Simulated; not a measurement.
# SrNbO3 (110): surface energy and levels, part 2 of 2

The task, for SrNbO3: cut the (110) surface, relax it and get its surface energy and levels.

DFT PBEsol, scalar-relativistic, plane waves, PAW. Earlier steps stand in the parts before.

## 5. All atoms of the slab relaxed

input.yaml

```yaml
crystal:
  lattice:
    - [4.018081641, 0.0, 0.0]
    - [0.0, 5.6824255515, 0.0]
    - [0.0, 0.0, 27.7854574908]
  atoms:
    - { symbol: O, position: [0.0, 0.25, 0.2699253738] }
    - { symbol: O, position: [0.0, 0.75, 0.2699253738] }
    - { symbol: Sr, position: [0.5, 0.0, 0.3210530685] }
    - { symbol: Nb, position: [0.0, 0.5, 0.3210530685] }
    - { symbol: O, position: [0.5, 0.5, 0.3210530685] }
    - { symbol: O, position: [0.0, 0.75, 0.3721807632] }
    - { symbol: O, position: [0.0, 0.25, 0.3721807632] }
    - { symbol: Sr, position: [0.5, 0.5, 0.4233084579] }
    - { symbol: Nb, position: [0.0, 0.0, 0.4233084579] }
    - { symbol: O, position: [0.5, 0.0, 0.4233084579] }
    - { symbol: O, position: [0.0, 0.25, 0.4744361526] }
    - { symbol: O, position: [0.0, 0.75, 0.4744361526] }
    - { symbol: Sr, position: [0.5, 0.0, 0.5255638474] }
    - { symbol: Nb, position: [0.0, 0.5, 0.5255638474] }
    - { symbol: O, position: [0.5, 0.5, 0.5255638474] }
    - { symbol: O, position: [0.0, 0.75, 0.5766915421] }
    - { symbol: O, position: [0.0, 0.25, 0.5766915421] }
    - { symbol: Sr, position: [0.5, 0.5, 0.6278192368] }
    - { symbol: Nb, position: [0.0, 0.0, 0.6278192368] }
    - { symbol: O, position: [0.5, 0.0, 0.6278192368] }
    - { symbol: O, position: [0.0, 0.25, 0.6789469315] }
    - { symbol: O, position: [0.0, 0.75, 0.6789469315] }
    - { symbol: Sr, position: [0.5, 0.0, 0.7300746262] }
    - { symbol: Nb, position: [0.0, 0.5, 0.7300746262] }
    - { symbol: O, position: [0.5, 0.5, 0.7300746262] }
basis:
  ecutwfc: 420
kpoints:
  mp_grid: { grid: [9, 6, 1] }
hamiltonian:
  xc: pbesol
scf:
  occupations: { method: gaussian, width: 0.1 }
output:
  forces: true
  eigenvalues: true
  write_density: true
  write_potential: true
  elf: true
  volumetric_format: npy
relax:
  adjacent_minimum: "off"
  f_tol: 0.02
  max_steps: 60
efield:
  axis: 3
  dipole_correction: true
```

Launch:

```bash
> dft run input.yaml --threads 2 --pin off --max-ram 5120MiB --backend cpu --events-out ev --progress --plain --runs-dir out
```

Log:

```text
Warning: RAYON_NUM_THREADS=2 ignored (pool sized by the plan → 2); use --threads N
[... 8 set-up lines as earlier in the session ...]
Crystal: 25 atoms, lattice volume = 634.410 Å³
Basis set: ecut = 420 eV, 12471 PW (Γ), exchange–correlation on 54×80×384 points (8 copies of the dense FFT grid, shifted against one another)
Bands: 128, of which v1, the nominal top of the filled ones, is band 103 counted from 1 (102 counted from 0)
[... 2 set-up lines as earlier in the session ...]
k-points: 20 of 54
[... 13 set-up lines as earlier in the session ...]
SCF iter   1: F=—  HF=-48377.329455 eV  |F-HF|=—  |Δ(HF+E_count)|=         —  Δρ=1.39e-2  dr2=5.80e0  ethr=1.77e-3  p=0.539 e·Å  D=1.54e-1 V/Å  ΔV_dip=-4.27 eV  dr2_dipole=2.37e0  V_vac-E_F(+/−)=3.99/8.27 eV  ⟨swp⟩=12.5  Hψ=16843  notcnv=0  defer=30
efield: sawtooth ramp at fractional position 0.9500 (placed from the atoms, in the widest stretch of the axis that holds none; the zero of the levels goes with the place), width 0.1000; the density the first Hamiltonian is built on has a dipole p = 0.539 e·Å; the dipole correction subtracts the counter field D = 1.54e-1 V/Å, which shifts the + side's vacuum level by -4.27 eV against the − side's; the planar-averaged density in the ramp window peaks in size at 1.5e-4 e/Å³
preconditioner: auto → LDOS  [metal: Δε(μ)=0.014 eV  Ē_g=12.355 eV  σ=0.100 eV  W_gap=0.08  n_scr=136 (ndim 8)  ℏωp=18.4 eV  f_vac=0.441  D(μ)=12.55/eV (n_scr^D=60)  β→1.0]
SCF iter   2: F=—  HF=-48377.338352 eV  |F-HF|=—  |Δ(HF+E_count)|=   8.90e-3  Δρ=1.52e-2  dr2=1.45e0  ethr=1.77e-3  p=0.608 e·Å  D=1.73e-1 V/Å  ΔV_dip=-4.82 eV  dr2_dipole=3.94e-2  V_vac-E_F(+/−)=3.70/8.52 eV  ⟨swp⟩=2.4  Hψ=4181  notcnv=0  defer=319
SCF iter   3: F=—  HF=-48377.057110 eV  |F-HF|=—  |Δ(HF+E_count)|=   2.81e-1  Δρ=3.97e-3  dr2=1.86e-1  ethr=7.08e-4  p=0.605 e·Å  D=1.72e-1 V/Å  ΔV_dip=-4.79 eV  dr2_dipole=4.29e-2  V_vac-E_F(+/−)=3.74/8.53 eV  ⟨swp⟩=2.0  Hψ=3531  notcnv=0  defer=319
SCF iter   4: F=—  HF=-48377.045170 eV  |F-HF|=—  |Δ(HF+E_count)|=   1.19e-2  Δρ=1.97e-3  dr2=7.45e-2  ethr=9.08e-5  p=0.603 e·Å  D=1.72e-1 V/Å  ΔV_dip=-4.78 eV  dr2_dipole=3.60e-3  V_vac-E_F(+/−)=3.74/8.53 eV  ⟨swp⟩=2.5  Hψ=3308  notcnv=0  defer=316
SCF iter   5: F=—  HF=-48377.045494 eV  |F-HF|=—  |Δ(HF+E_count)|=   3.25e-4  Δρ=1.62e-3  dr2=3.10e-2  ethr=3.64e-5  p=0.607 e·Å  D=1.73e-1 V/Å  ΔV_dip=-4.81 eV  dr2_dipole=3.13e-3  V_vac-E_F(+/−)=3.72/8.54 eV  ⟨swp⟩=2.4  Hψ=3952  notcnv=0  defer=315
SCF iter   6: F=—  HF=-48377.044315 eV  |F-HF|=—  |Δ(HF+E_count)|=   1.18e-3  Δρ=5.93e-4  dr2=4.25e-3  ethr=1.51e-5  p=0.609 e·Å  D=1.74e-1 V/Å  ΔV_dip=-4.82 eV  dr2_dipole=1.29e-3  V_vac-E_F(+/−)=3.72/8.54 eV  ⟨swp⟩=2.2  Hψ=3503  notcnv=0  defer=315
SCF iter   7: F=—  HF=-48377.044385 eV  |F-HF|=—  |Δ(HF+E_count)|=   6.96e-5  Δρ=1.79e-4  dr2=1.98e-4  ethr=2.08e-6  p=0.609 e·Å  D=1.74e-1 V/Å  ΔV_dip=-4.82 eV  dr2_dipole=2.60e-6  V_vac-E_F(+/−)=3.72/8.54 eV  ⟨swp⟩=2.2  Hψ=3558  notcnv=0  defer=316
SCF iter   8: F=—  HF=-48377.044858 eV  |F-HF|=—  |Δ(HF+E_count)|=   4.73e-4  Δρ=8.27e-5  dr2=7.26e-5  ethr=9.63e-8  p=0.609 e·Å  D=1.74e-1 V/Å  ΔV_dip=-4.83 eV  dr2_dipole=1.18e-5  V_vac-E_F(+/−)=3.72/8.54 eV  ⟨swp⟩=2.8  Hψ=3636  notcnv=0  defer=316
SCF iter   9: F=—  HF=-48377.044924 eV  |F-HF|=—  |Δ(HF+E_count)|=   6.56e-5  Δρ=4.30e-5  dr2=3.31e-5  ethr=3.54e-8  p=0.609 e·Å  D=1.74e-1 V/Å  ΔV_dip=-4.83 eV  dr2_dipole=8.13e-6  V_vac-E_F(+/−)=3.72/8.54 eV  ⟨swp⟩=2.1  Hψ=3502  notcnv=0  defer=316
SCF iter  10: F=—  HF=-48377.044922 eV  |F-HF|=—  |Δ(HF+E_count)|=   1.50e-6  Δρ=2.46e-5  dr2=1.03e-5  ethr=1.62e-8  p=0.609 e·Å  D=1.74e-1 V/Å  ΔV_dip=-4.82 eV  dr2_dipole=3.93e-6  V_vac-E_F(+/−)=3.72/8.54 eV  ⟨swp⟩=2.1  Hψ=3019  notcnv=0  defer=316
SCF iter  11: F=-48377.044923 eV  HF=-48377.044925 eV  |F-HF|=2.36e-6  |Δ(HF+E_count)|=   3.11e-6  Δρ=2.12e-5  dr2=8.64e-6  ethr=4.88e-9  p=0.609 e·Å  D=1.74e-1 V/Å  ΔV_dip=-4.82 eV  dr2_dipole=4.58e-6  V_vac-E_F(+/−)=3.72/8.54 eV  ⟨swp⟩=27.9  Hψ=32742  notcnv=0
WARN: efield: at this solve's end the planar-averaged density reaches 3.80e-5 e/Å³ inside the ramp window [0.9140, 0.0860] (bound 1e-5 e/Å³); the window's nearer edge stands 5.11 Å from this solve's nearest atom along the axis. Its work functions, free energy, forces, stress, dipole, levels and responses can be off, and this figure does not tell by how much. A short vacuum, a low `basis.ecutwfc` or `basis.ecutrho_ratio` and negative occupations (`scf.occupations.method`) can put density there. See the manual's quickstart, § The vacuum guard
SCF 1 converged in 11 iterations: F = -48377.044923 eV  dr2 = 8.64e-6
relax step   1: F+E_penalty+E_count = -48377.04492291 eV  Δ(F+E_penalty+E_count) = +0.000e0 eV  max|allowed force component| = 9.839e0 eV/Å  Δτ_max = 0.0000 Å  (11 SCF iters, dr2 threshold 1.00e-5 eV, accepted)
[... from here on, the SCF cycles and remarks between the steps are left out ...]
relax step   2: F+E_penalty+E_count = -48379.57843717 eV  Δ(F+E_penalty+E_count) = -2.534e0 eV  max|allowed force component| = 6.437e0 eV/Å  Δτ_max = 0.1971 Å  (21 SCF iters, dr2 threshold 1.00e-4 eV, accepted)
relax step   3: F+E_penalty+E_count = -48380.33292625 eV  Δ(F+E_penalty+E_count) = -7.545e-1 eV  max|allowed force component| = 6.313e0 eV/Å  Δτ_max = 0.1946 Å  (20 SCF iters, dr2 threshold 1.00e-4 eV, accepted)
relax step   4: F+E_penalty+E_count = -48381.11485822 eV  Δ(F+E_penalty+E_count) = -7.819e-1 eV  max|allowed force component| = 6.353e-1 eV/Å  Δτ_max = 0.1947 Å  (7 SCF iters, dr2 threshold 1.00e-4 eV, accepted)
relax step   5: F+E_penalty+E_count = -48381.19750740 eV  Δ(F+E_penalty+E_count) = -8.265e-2 eV  max|allowed force component| = 3.811e-1 eV/Å  Δτ_max = 0.0708 Å  (7 SCF iters, dr2 threshold 2.52e-5 eV, accepted)
relax step   6: F+E_penalty+E_count = -48381.23321872 eV  Δ(F+E_penalty+E_count) = -3.571e-2 eV  max|allowed force component| = 2.231e-1 eV/Å  Δτ_max = 0.1417 Å  (10 SCF iters, dr2 threshold 9.08e-6 eV, accepted)
relax step   7: F+E_penalty+E_count = -48381.23694506 eV  Δ(F+E_penalty+E_count) = -3.726e-3 eV  max|allowed force component| = 1.201e-1 eV/Å  Δτ_max = 0.0209 Å  (6 SCF iters, dr2 threshold 1.70e-5 eV, accepted)
relax step   8: F+E_penalty+E_count = -48381.23773575 eV  Δ(F+E_penalty+E_count) = -7.907e-4 eV  max|allowed force component| = 3.708e-2 eV/Å  Δτ_max = 0.0064 Å  (5 SCF iters, dr2 threshold 4.18e-6 eV, accepted)
relax step   9: F+E_penalty+E_count = -48381.23786200 eV  Δ(F+E_penalty+E_count) = -1.263e-4 eV  max|allowed force component| = 2.623e-2 eV/Å  Δτ_max = 0.0056 Å  (7 SCF iters, accepted)
relax step  10: F+E_penalty+E_count = -48381.23794765 eV  Δ(F+E_penalty+E_count) = -8.565e-5 eV  max|allowed force component| = 1.325e-2 eV/Å  Δτ_max = 0.0026 Å  (6 SCF iters, accepted)
WARN: The output density's exchange-correlation potential varies sharply where the density is thin. Do not read a vacuum level from v_tot or v_xc, or from such a field of the output density. On a cell that repeats whose density bears no net charge and no dipole along the vacuum's axis use v_es (v_loc + v_h of the components); under efield.dipole_correction with no amplitude use v_es + v_field, which holds any external_charges[].barrier, or the levels of the report's work_function block, which leave it out; under a non-zero efield.amplitude the vacuum is tilted and has no level; on a cell that repeats and bears such a dipole with no correction it is tilted too, and efield.dipole_correction with no amplitude gives each side of its ramp a level where efield: is served; in a cell that repeats whose density bears a net charge (total_charge, or a fill off its count) it is curved and has none; of a slab under crystal.periodic whose density bears no net charge use v_es, which has a level on each side, short of where the two are joined; of another it falls or rises all the way out and has none; of a slab beside external_charges read slab_vacuum_level instead, which it has where they leave it neutral. The grid or the basis barely resolves most such structure, and the values can differ between equally converged runs; as a rule a tighter scf.convergence.dr2_threshold does not remove it. Where the density itself ripples (under the LDA too) a higher basis.ecutwfc lessens it. The files hold the spikes' plane waves up to the density's cutoff. Files: v_tot_of_output_density and the like, and their columns of v_z.tsv (output.write_potential); v_xc_of_output_density and the like, and their columns of v_comp_z.tsv (output.write_potential_components). Measured: with its Gaussian average of σ = 0.25 Å subtracted twice, the exchange-correlation potential is over 0.1 eV at 185 of the grid points where the equally averaged density (valence and model cores) is under 1e-3 e/Å³, and 0.261 eV at the most among them, at an averaged density of 2.2e-7 e/Å³. The input density's (outcome.potential() and, of a run that writes arrays, v_tot and v_xc) is over 0.1 eV, so measured, at 155 points of its own thin density, 0.140 eV at the most. See output.write_potential in the manual, Limitations
SCF converged after 6 iterations
Free energy (F): -48381.237948 eV
Harris-Foulkes:  -48381.237948 eV  (|F-HF|=6.02e-9)
Internal energy: -48381.199394 eV  (E = F + TS)
E sigma→0 (E₀):  -48381.218671 eV
Entropy (-TS):   -0.038553 eV (-1.542 meV/atom)
Fermi energy:    5.117821 eV
Dipole field:    D = -0.004059 V/Å  (p = -0.014229 e·Å, saw-weighted, corrected)
Work function:   Φ+ = 3.6289 eV   Φ− = 3.5167 eV
Levels:          The Fermi level and band energies are counted from a zero that moves with the ramp; work functions are not
Vacuum region:   at the solve's end the planar-averaged density reaches 3.61e-5 e/Å³ inside the ramp window [0.9140, 0.0860] (bound 1e-5 e/Å³)
--- Per-component energies (eV) ---
  E_band       = -2481.508708
  E_kinetic    = 5828.122604
  E_local      = -194054.025582  (includes V_loc(G=0)·N_el)
  E_nonlocal   = 2330.834297
  E_hartree    = 93986.274085
  E_xc         = -2829.089447
  E_vxc        = -3279.777828  (∫ρ·V_xc dr)
  E_paw        = -30589.850272  (= ΣΔE_a)
  E_vpaw       = -1279.487246  (= ΣTr[D̂ρ^β])
  E_aug_tail   = 0.036398  (compensation charges beyond the density's cutoff)
  E_efield     = 0.000029  (sawtooth field / dipole correction)
  E_vefield    = 0.216920  (∫n·V_field dr)
  E_ewald      = 76944.353895
  E_core_change = 2.144600  (= ΣΔE_core)
  E_smearing   = -0.038553  (= −TS)
  E_closure    = -0.000000  (closes the sum)
  Σ components = -48381.237948   (vs F -48381.237948, Δ=0.00e0)
--- Forces (eV/Å), atoms counted from 1 ---
  atom   1  O      0.00000000    -0.00022582    -0.00036673
  atom   2  O      0.00000000     0.00022582    -0.00036673
  atom   3  Sr     0.00000000     0.00000000    -0.00016821
  atom   4  Nb     0.00000000     0.00000000     0.00079814
  atom   5  O      0.00000000     0.00000000    -0.00101114
  atom   6  O      0.00000000    -0.00068132     0.00142877
  atom   7  O      0.00000000     0.00068132     0.00142877
  atom   8  Sr     0.00000000     0.00000000    -0.00006455
  atom   9  Nb     0.00000000     0.00000000     0.00072272
  atom  10  O      0.00000000     0.00000000    -0.00091365
  atom  11  O      0.00000000    -0.00330817    -0.00311630
  atom  12  O      0.00000000     0.00330817    -0.00311630
  atom  13  Sr     0.00000000     0.00000000    -0.00051303
  atom  14  Nb     0.00000000     0.00000000     0.00726608
  atom  15  O      0.00000000     0.00000000     0.00056164
  atom  16  O      0.00000000     0.00094626     0.00046641
  atom  17  O      0.00000000    -0.00094626     0.00046641
  atom  18  Sr     0.00000000     0.00000000     0.00060257
  atom  19  Nb     0.00000000     0.00000000    -0.01325921
  atom  20  O      0.00000000     0.00000000     0.00455402
  atom  21  O      0.00000000    -0.00008869     0.00209678
  atom  22  O      0.00000000     0.00008869     0.00209678
  atom  23  Sr     0.00000000     0.00000000     0.00248272
  atom  24  Nb     0.00000000     0.00000000    -0.00233291
  atom  25  O      0.00000000     0.00000000     0.00003990
  max |Σ_I F_I| component: 2.17e-4 eV/Å
--- Band table (eV; the first three rows and the last of 20) ---
  k-point 0: bands = ["-51.7664", "-51.5772", "-51.5639", "-51.2737", "-51.2663", "-31.1952", "-30.8674", "-30.8620", "-30.3448", "-30.2857", "-28.1443", "-28.0576", "-28.0071", "-27.9244", "-27.9043", "-27.8915", "-27.8617", "-27.7648", "-27.7639", "-27.6198", "-27.6111", "-27.5857", "-27.5282", "-27.5062", "-27.5025", "-15.5286", "-15.2895", "-15.0843", "-15.0020", "-14.9839", "-14.8704", "-14.6794", "-14.6214", "-14.6004", "-14.3389", "-14.3178", "-13.9445", "-13.9122", "-13.5838", "-13.3474", "-13.1831", "-13.0556", "-13.0001", "-12.8517", "-12.8431", "-12.8115", "-12.7384", "-12.6623", "-12.5978", "-12.3808", "-12.3514", "-12.1960", "-12.1238", "-12.0500", "-11.5307", "-2.7789", "-2.7337", "-2.5871", "-2.1452", "-2.0200", "-1.9424", "-1.4215", "-1.2456", "-1.2433", "-1.2215", "-1.0855", "-0.9567", "-0.8167", "-0.8162", "-0.7133", "-0.6849", "-0.4612", "-0.4076", "-0.1864", "-0.1364", "-0.0363", "-0.0280", "0.0096", "0.0324", "0.1181", "0.1911", "0.2359", "0.3552", "0.3571", "0.4415", "0.4639", "0.4941", "0.5965", "0.6303", "0.6344", "0.6663", "0.8917", "0.9330", "1.0046", "1.0195", "1.2395", "1.2733", "1.5137", "1.6510", "2.2355", "4.1758", "4.1893", "4.3534", "4.6282", "4.9217", "4.9510", "5.3705", "5.6427", "5.6439", "6.0829", "6.2103", "6.2143", "6.2199", "6.6306", "6.7109", "6.8333", "6.9939", "7.2751", "7.3783", "7.3924", "7.6167", "7.9780", "8.1468", "8.2079", "8.3618", "8.4957", "8.5679", "8.6586"]
[... 3 lines left out ...]
--- Relaxed structure (10 steps of the walk, 10 accepted, 0 SCFs on fresh bases) ---
  F+E_penalty+E_count = -48381.23794765 eV   max|allowed force component| = 1.325e-2 eV/Å
  atoms:
    - { symbol: O, position: [1.1967915934866587e-35, 0.24358688623268163, 0.2760347153503725] }
    - { symbol: O, position: [1.1967915934866587e-35, 0.7564131137673187, 0.2760347153503725] }
    - { symbol: Sr, position: [0.5, -3.8159837296920035e-22, 0.29195207681172697] }
    - { symbol: Nb, position: [-1.4978618191322393e-38, 0.5, 0.31539559172376724] }
    - { symbol: O, position: [0.5, 0.5, 0.32608158152345307] }
    - { symbol: O, position: [-1.1248942261683113e-35, 0.7368603984973837, 0.3782518567906182] }
    - { symbol: O, position: [-1.1997873171249234e-35, 0.26313960150261634, 0.3782518567906182] }
    - { symbol: Sr, position: [0.5, 0.5, 0.41655809386649023] }
    - { symbol: Nb, position: [-1.4978618191322393e-38, -3.8159837296920035e-22, 0.42126783131562573] }
    - { symbol: O, position: [0.5, -3.8159837296920035e-22, 0.42568438736271985] }
    - { symbol: O, position: [-1.1997873171249234e-35, 0.240922768172059, 0.47754367015887134] }
    - { symbol: O, position: [-1.1997873171249234e-35, 0.7590772318279412, 0.47754367015887134] }
    - { symbol: Sr, position: [0.5, -3.8159837296920035e-22, 0.5209488353888159] }
    - { symbol: Nb, position: [-1.4978618191322393e-38, 0.5, 0.5258397616225491] }
    - { symbol: O, position: [0.5, 0.5, 0.5272145311110139] }
    - { symbol: O, position: [1.6701159283324465e-36, 0.7449695674836729, 0.5786486760348644] }
    - { symbol: O, position: [1.6701159283324465e-36, 0.2550304325163271, 0.5786486760348644] }
    - { symbol: Sr, position: [0.5, 0.5, 0.6229984169240091] }
    - { symbol: Nb, position: [-1.4978618191322393e-38, -3.8159837296920035e-22, 0.6292586555726245] }
    - { symbol: O, position: [0.5, -3.8159837296920035e-22, 0.6299888530894648] }
    - { symbol: O, position: [9.721123206168231e-36, 0.24787434483448928, 0.6824669476640113] }
    - { symbol: O, position: [1.0470054115734352e-35, 0.7521256551655109, 0.6824669476640113] }
    - { symbol: Sr, position: [0.5, -3.8159837296920035e-22, 0.7222306283271116] }
    - { symbol: Nb, position: [-1.4978618191322393e-38, 0.5, 0.7307194757397082] }
    - { symbol: O, position: [0.5, 0.5, 0.7357887844234434] }
```

It took 13 min on 2 threads of Intel Xeon 6975P-C (Granite Rapids), shared host; peak memory 2.1 GiB.

Relaxation path:

| step | energy from step 1 (eV/cell) | largest force component (eV/Å) |
| --- | --- | --- |
| 1 | 0.0000 | 9.8393 |
| 2 | -2.5335 | 6.4369 |
| 3 | -3.2880 | 6.3131 |
| 4 | -4.0699 | 0.6353 |
| 5 | -4.1526 | 0.3811 |
| 6 | -4.1883 | 0.2231 |
| 7 | -4.1920 | 0.1201 |
| 8 | -4.1928 | 0.0371 |
| 9 | -4.1929 | 0.0262 |
| 10 | -4.1930 | 0.0133 |

Step 1 is the start.

Read from this run: work function 3.63 eV (top face), 3.52 eV (bottom face); dipole along +c -0.014 e·Å per cell.

Plane-averaged electrostatic potential energy of an electron across the slab, counted from the Fermi level:

(z (Å), V (eV)): (1.74, 3.52), (2.32, 3.52), (2.60, 3.52), (3.18, 3.52), (3.76, 3.52), (4.34, 3.52), (4.63, 3.52), (5.21, 3.51), (5.79, 3.48), (6.37, 3.27), (6.66, 2.86), (7.24, -2.23), (7.81, -13.01), (8.39, -14.36), (8.68, -13.25), (9.26, -7.19), (9.84, 0.08), (10.13, -1.94), (10.71, -6.14), (11.29, -14.53), (11.87, -18.22), (12.16, -11.25), (12.74, -2.54), (13.31, -5.35), (13.89, -7.70), (14.18, -14.97), (14.76, -18.49), (15.34, -4.65), (15.92, -4.98), (16.21, -5.56), (16.79, -8.43), (17.37, -20.53), (17.94, -10.41), (18.23, -4.37), (18.81, -5.48), (19.39, -7.09), (19.68, -10.99), (20.26, -19.55), (20.84, -8.33), (21.42, 0.15), (21.71, 1.57), (22.29, 2.89), (22.87, 3.38), (23.44, 3.55), (23.73, 3.58), (24.31, 3.61), (24.89, 3.63), (25.47, 3.63), (25.76, 3.63), (26.34, 3.63)

Density in a lattice plane of the grid's cell (edges 4.02 and 27.79 Å, at 0.500 of the third edge), which holds Nb and O and Sr.

Ten even steps from ' ' (0.00 e/Å³) to '@' (4.73 e/Å³):
```
            
            
            
            
%%::..%%..::
::          
    ..--..  
    ..==..  
++....--....
==..  ..  ..
      ..    
    ::++::  
..    --    
@@--  ::  --
            
            
            
            
            
            
```
Columns run along the first of these edges and rows up along the second, over one cell in 6 and 20 even steps from the bottom left corner. Atoms in the plane (fractional): Nb at (1.00, 0.32), O at (0.50, 0.33), Sr at (0.50, 0.42), Nb at (1.00, 0.53), O at (0.50, 0.53), Sr at (0.50, 0.62), Nb at (1.00, 0.73), O at (0.50, 0.74).

ELF in the same plane.

Values, 12 rows by 6 columns:
```
0.00 0.00 0.00 0.00 0.00 0.00
0.11 0.08 0.03 0.02 0.03 0.08
0.77 0.47 0.74 0.73 0.74 0.47
0.09 0.06 0.09 0.31 0.09 0.06
0.11 0.08 0.10 0.34 0.10 0.08
0.66 0.31 0.48 0.78 0.48 0.31
0.03 0.11 0.85 0.03 0.85 0.11
0.74 0.46 0.78 0.51 0.78 0.46
0.07 0.05 0.02 0.01 0.02 0.05
0.00 0.00 0.00 0.00 0.00 0.00
0.00 0.00 0.00 0.00 0.00 0.00
0.00 0.00 0.00 0.00 0.00 0.00
```
Columns run along the first of these edges and rows up along the second, over one cell in 6 and 12 even steps from the bottom left corner. Atoms in the plane (fractional): Nb at (1.00, 0.32), O at (0.50, 0.33), Sr at (0.50, 0.42), Nb at (1.00, 0.53), O at (0.50, 0.53), Sr at (0.50, 0.62), Nb at (1.00, 0.73), O at (0.50, 0.74).

Both are smooth fields of the valence electrons: close to the nuclei they are not physical.

The highest ELF values outside the cores: 0.95 outside the outer layer, 2.8 Å from Sr; 0.86 beside O, off the lines to its neighbours, 0.6 Å from O; 0.83 in the shell around O, 0.6 Å from O.

## 6. Surface energy and levels of (110)

γ = (E_slab − N E_bulk) / (2A); here N = 25 and A = 22.83 Å².

|  | as cut | relaxed |
| --- | --- | --- |
| surface energy, mean of both faces | 3.07 J/m² | 1.60 J/m² |
| work function | 3.72 eV (top face), 8.55 eV (bottom face) | 3.63 eV (top face), 3.52 eV (bottom face) |
| dipole along +c (e·Å/cell) | 0.609 | -0.014 |

Spacings of the planes, from the bottom up:

```tsv
plane	atoms	spacing to the next, as cut (Å)	relaxed (Å)	change (%)	rumpling (Å)
1	O2	1.421	0.976	-31.3	0.000
2	SrNbO	1.421	1.865	+31.3	0.948
3	O2	1.421	1.193	-16.1	0.000
4	SrNbO	1.421	1.566	+10.3	0.254
5	O2	1.421	1.309	-7.8	0.000
6	SrNbO	1.421	1.500	+5.6	0.174
7	O2	1.421	1.355	-4.6	0.000
8	SrNbO	1.421	1.530	+7.7	0.194
9	O2	1.421	1.309	-7.9	0.000
10	SrNbO				0.377
```

## 7. Outcome

This closing draws on all 2 parts.

| quantity | value |
| --- | --- |
| surface energy, (110), cut with SrNbO on top | 1.60 J/m² |
| work function, (110), cut with SrNbO on top | 3.63 eV (top face), 3.52 eV (bottom face) |

The outermost spacing of (110) contracts by 7.9 %, and relaxation gains 1.476 J/m² a face. Another spacing, gap 1 from the bottom, changes more, by -31.3 %. The top plane rumples by 0.38 Å. In some runs the vacuum holds more charge than the dipole correction wants, so vacuum levels can be off. Spin polarisation is off in the runs that give these values; a magnetic solution could lie lower.
